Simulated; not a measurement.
# TiSi₂: an internal coordinate against the cell, part 3 of 3

Aim: map the energy of TiSi₂ (Immm, No. 71; 3 atoms in the cell) over two coordinates, and find its wells, ridges and stiffness.

DFT PBEsol, scalar-relativistic, plane waves, PAW. Earlier steps stand in the parts before.

### 12 Grid point (0.150 Å, 13.26 Å³)

Input file input.yaml:

```yaml
crystal:
  lattice:
    - [-1.4472231254, 1.6712996813, 4.1107086394]
    - [1.4472231254, -1.6712996813, 4.1107086394]
    - [1.4472231254, 1.6712996813, -4.1107086394]
  atoms:
    - { symbol: Ti, position: [0.0, 0.0, 0.0] }
    - { symbol: Si, position: [0.3483862536, 0.3483862536, 0.0] }
    - { symbol: Si, position: [0.6516137464, 0.6516137464, 0.0] }
basis:
  ecutwfc: 520.0
kpoints:
  mp_grid: { grid: [18, 18, 18] }
hamiltonian:
  xc: pbesol
  pseudopotentials: { kind: paw, paw: { folder: soft_1 } }
scf:
  occupations: { method: gaussian, width: 0.15 }
output:
  forces: true
  stress: true
  eigenvalues: true
```

Launch:

```sh
dft run input.yaml --threads 2 --pin off --max-ram 4096MiB --backend cpu --events-out ev --progress --plain --runs-dir out
```

Standard output, cut to the lines that bear on the results:

```text
[...]
SCF converged after 7 iterations
Free energy (F): -3718.107981 eV
[...]
E sigma→0 (E₀):  -3718.100148 eV
Entropy (-TS):   -0.015667 eV (-5.222 meV/atom)
Fermi energy:    13.130539 eV
[...]
--- Forces (eV/Å), atoms counted from 1 ---
  atom   1  Ti     0.00000000     0.00000000     0.00000000
  atom   2  Si     0.00000000     0.00000000    -1.80371348
  atom   3  Si     0.00000000     0.00000000     1.80371348
[...]
--- Stress (GPa, compression-positive) ---
        9.224801       0.000000       0.000000
        0.000000      14.257049       0.000000
        0.000000       0.000000       8.859799
  P = ⅓ Tr σ = 10.7805 GPa (107.805 kbar)
--- Band table (eV; the first three rows and the last of 865) ---
  k-point 0: bands = ["-42.4922", "-18.9734", "-18.9716", "-18.6746", "0.5246", "7.6177", "9.2219", "11.4958", "12.1706", "14.2419", "15.5705", "15.7618", "16.2860", "17.4420"]
[...]
```

It took 33 s on 2 threads of Arm Neoverse N1, shared host; peak memory 0.79 GiB.

On the map this point reads 100 meV/atom.

### 13 Grid point (0.075 Å, 13.26 Å³)

input.yaml: that of step 12 with these lines changed.

```diff
@@ -7,4 +7,4 @@
     - { symbol: Ti, position: [0.0, 0.0, 0.0] }
-    - { symbol: Si, position: [0.3483862536, 0.3483862536, 0.0] }
-    - { symbol: Si, position: [0.6516137464, 0.6516137464, 0.0] }
+    - { symbol: Si, position: [0.3393869458, 0.3393869458, 0.0] }
+    - { symbol: Si, position: [0.6606130542, 0.6606130542, 0.0] }
 basis:
@@ -22 +22,5 @@
   eigenvalues: true
+  write_density: true
+  write_potential: true
+  elf: true
+  volumetric_format: npy
```

Launch:

```sh
dft run input.yaml --threads 2 --pin off --max-ram 4096MiB --backend cpu --events-out ev --progress --plain --runs-dir out
```

Standard output, cut to the lines that bear on the results:

```text
[...]
SCF converged after 7 iterations
Free energy (F): -3718.305685 eV
[...]
E sigma→0 (E₀):  -3718.298703 eV
Entropy (-TS):   -0.013964 eV (-4.655 meV/atom)
Fermi energy:    13.179013 eV
[...]
--- Forces (eV/Å), atoms counted from 1 ---
  atom   1  Ti     0.00000000     0.00000000     0.00000000
  atom   2  Si     0.00000000     0.00000000    -0.88763060
  atom   3  Si     0.00000000     0.00000000     0.88763060
[...]
--- Stress (GPa, compression-positive) ---
        6.635602       0.000000       0.000000
        0.000000      10.156250       0.000000
        0.000000       0.000000       6.769707
  P = ⅓ Tr σ = 7.8539 GPa (78.539 kbar)
--- Band table (eV; the first three rows and the last of 865) ---
  k-point 0: bands = ["-42.4938", "-18.9688", "-18.9539", "-18.6663", "0.4377", "7.9141", "9.2445", "11.2959", "12.3723", "14.1456", "15.7261", "15.8930", "16.2296", "17.4436"]
[...]
```

Run time: 53 s. Hardware: 2 threads of Arm Neoverse N1, shared host; peak memory 0.8 GiB.

On the map this point reads 34 meV/atom.

### 14 Grid point (−0.075 Å, 13.26 Å³)

input.yaml: that of step 13 with these lines changed.

```diff
@@ -7,4 +7,4 @@
     - { symbol: Ti, position: [0.0, 0.0, 0.0] }
-    - { symbol: Si, position: [0.3393869458, 0.3393869458, 0.0] }
-    - { symbol: Si, position: [0.6606130542, 0.6606130542, 0.0] }
+    - { symbol: Si, position: [0.3213883304, 0.3213883304, 0.0] }
+    - { symbol: Si, position: [0.6786116696, 0.6786116696, 0.0] }
 basis:
@@ -22,5 +22 @@
   eigenvalues: true
-  write_density: true
-  write_potential: true
-  elf: true
-  volumetric_format: npy
```

Launch:

```sh
dft run input.yaml --threads 2 --pin off --max-ram 4096MiB --backend cpu --events-out ev --progress --plain --runs-dir out
```

Standard output, cut to the lines that bear on the results:

```text
[...]
SCF converged after 7 iterations
Free energy (F): -3718.316158 eV
[...]
E sigma→0 (E₀):  -3718.308131 eV
Entropy (-TS):   -0.016055 eV (-5.352 meV/atom)
Fermi energy:    13.307461 eV
[...]
--- Forces (eV/Å), atoms counted from 1 ---
  atom   1  Ti     0.00000000     0.00000000     0.00000000
  atom   2  Si     0.00000000     0.00000000     0.81276891
  atom   3  Si     0.00000000     0.00000000    -0.81276891
[...]
--- Stress (GPa, compression-positive) ---
        7.041960       0.000000       0.000000
        0.000000       5.234894       0.000000
        0.000000       0.000000       8.828108
  P = ⅓ Tr σ = 7.0350 GPa (70.350 kbar)
--- Band table (eV; the first three rows and the last of 865) ---
  k-point 0: bands = ["-42.5463", "-19.0144", "-18.9730", "-18.7080", "0.1090", "8.5993", "9.2772", "10.8093", "12.6656", "13.8566", "15.1665", "15.9278", "17.0853", "17.3845"]
[...]
```

Run time: 33 s. Hardware: 2 threads of Arm Neoverse N1, shared host; peak memory 0.79 GiB.

That is 30 meV/atom from the zero.

### 15 All points together

25 points were computed. Energies in meV/atom, from the relaxed crystal:

```
volume per atom at fixed shape (Å³) ↓, shift of Si2 along [0 0 1], its symmetry partners moved alike (measured in the relaxed cell) (Å) →  −0.150  −0.075  0.000  0.075  0.150
                                                                                                                                    14.91      98      52     36     47     86
                                                                                                                                    14.36      77      27     10     24     72
                                                                                                                                    13.81      73      18      0     19     75
                                                                                                                                    13.26      92      30     11     34    100
                                                                                                                                    12.70     137      68     48     75    151
```

The pressure (GPa) at each point:

| volume per atom at fixed shape (Å³) ↓, shift of Si2 along [0 0 1], its symmetry partners moved alike (measured in the relaxed cell) (Å) → | −0.150 | −0.075 | 0.000 | 0.075 | 0.150 |
| --- | --- | --- | --- | --- | --- |
| 14.91 | −8.2 | −9.5 | −9.7 | −8.7 | −6.5 |
| 14.36 | −3.7 | −5.1 | −5.4 | −4.3 | −1.8 |
| 13.81 | 2.0 | 0.3 | 0.0 | 1.1 | 3.8 |
| 13.26 | 8.9 | 7.0 | 6.6 | 7.9 | 10.8 |
| 12.70 | 17.5 | 15.4 | 14.9 | 16.2 | 19.3 |

### 16 Summary of results

This closing draws on all 3 parts. Changes of volume or cell count from the first structure of part 1.

| quantity | value |
| --- | --- |
| relaxed cell (conventional) | a = 2.934 Å, b = 3.388 Å, c = 8.334 Å, α = 90.00°, β = 90.00°, γ = 90.00° |
| space group (0.01 Å) | Immm (No. 71) |
| volume | 13.81 Å³/atom |
| lowest point | (0.000 Å, 13.81 Å³), 0 meV/atom |
| highest computed point | (0.150 Å, 12.70 Å³), 151 meV/atom above the lowest |
| pressure (GPa) | −9.7 at (0.000 Å, 14.91 Å³) to 19.3 at (0.150 Å, 12.70 Å³); 0.0 at the lowest point |
| time for all points | 16 min on 2 threads, shared host |
| step 9, run with dr2_threshold 1.0e-06 (against step 8) | 0.0 meV/atom |

What this shows: The cell shrank by 2.5 % in volume on relaxing. The lowest computed point is at (0.000 Å, 13.81 Å³), which is the relaxed crystal itself. No other kind of well shows on this grid. The highest computed point, (0.150 Å, 12.70 Å³), lies 151 meV/atom above the lowest. Round the minimum the two coordinates are nearly uncoupled.
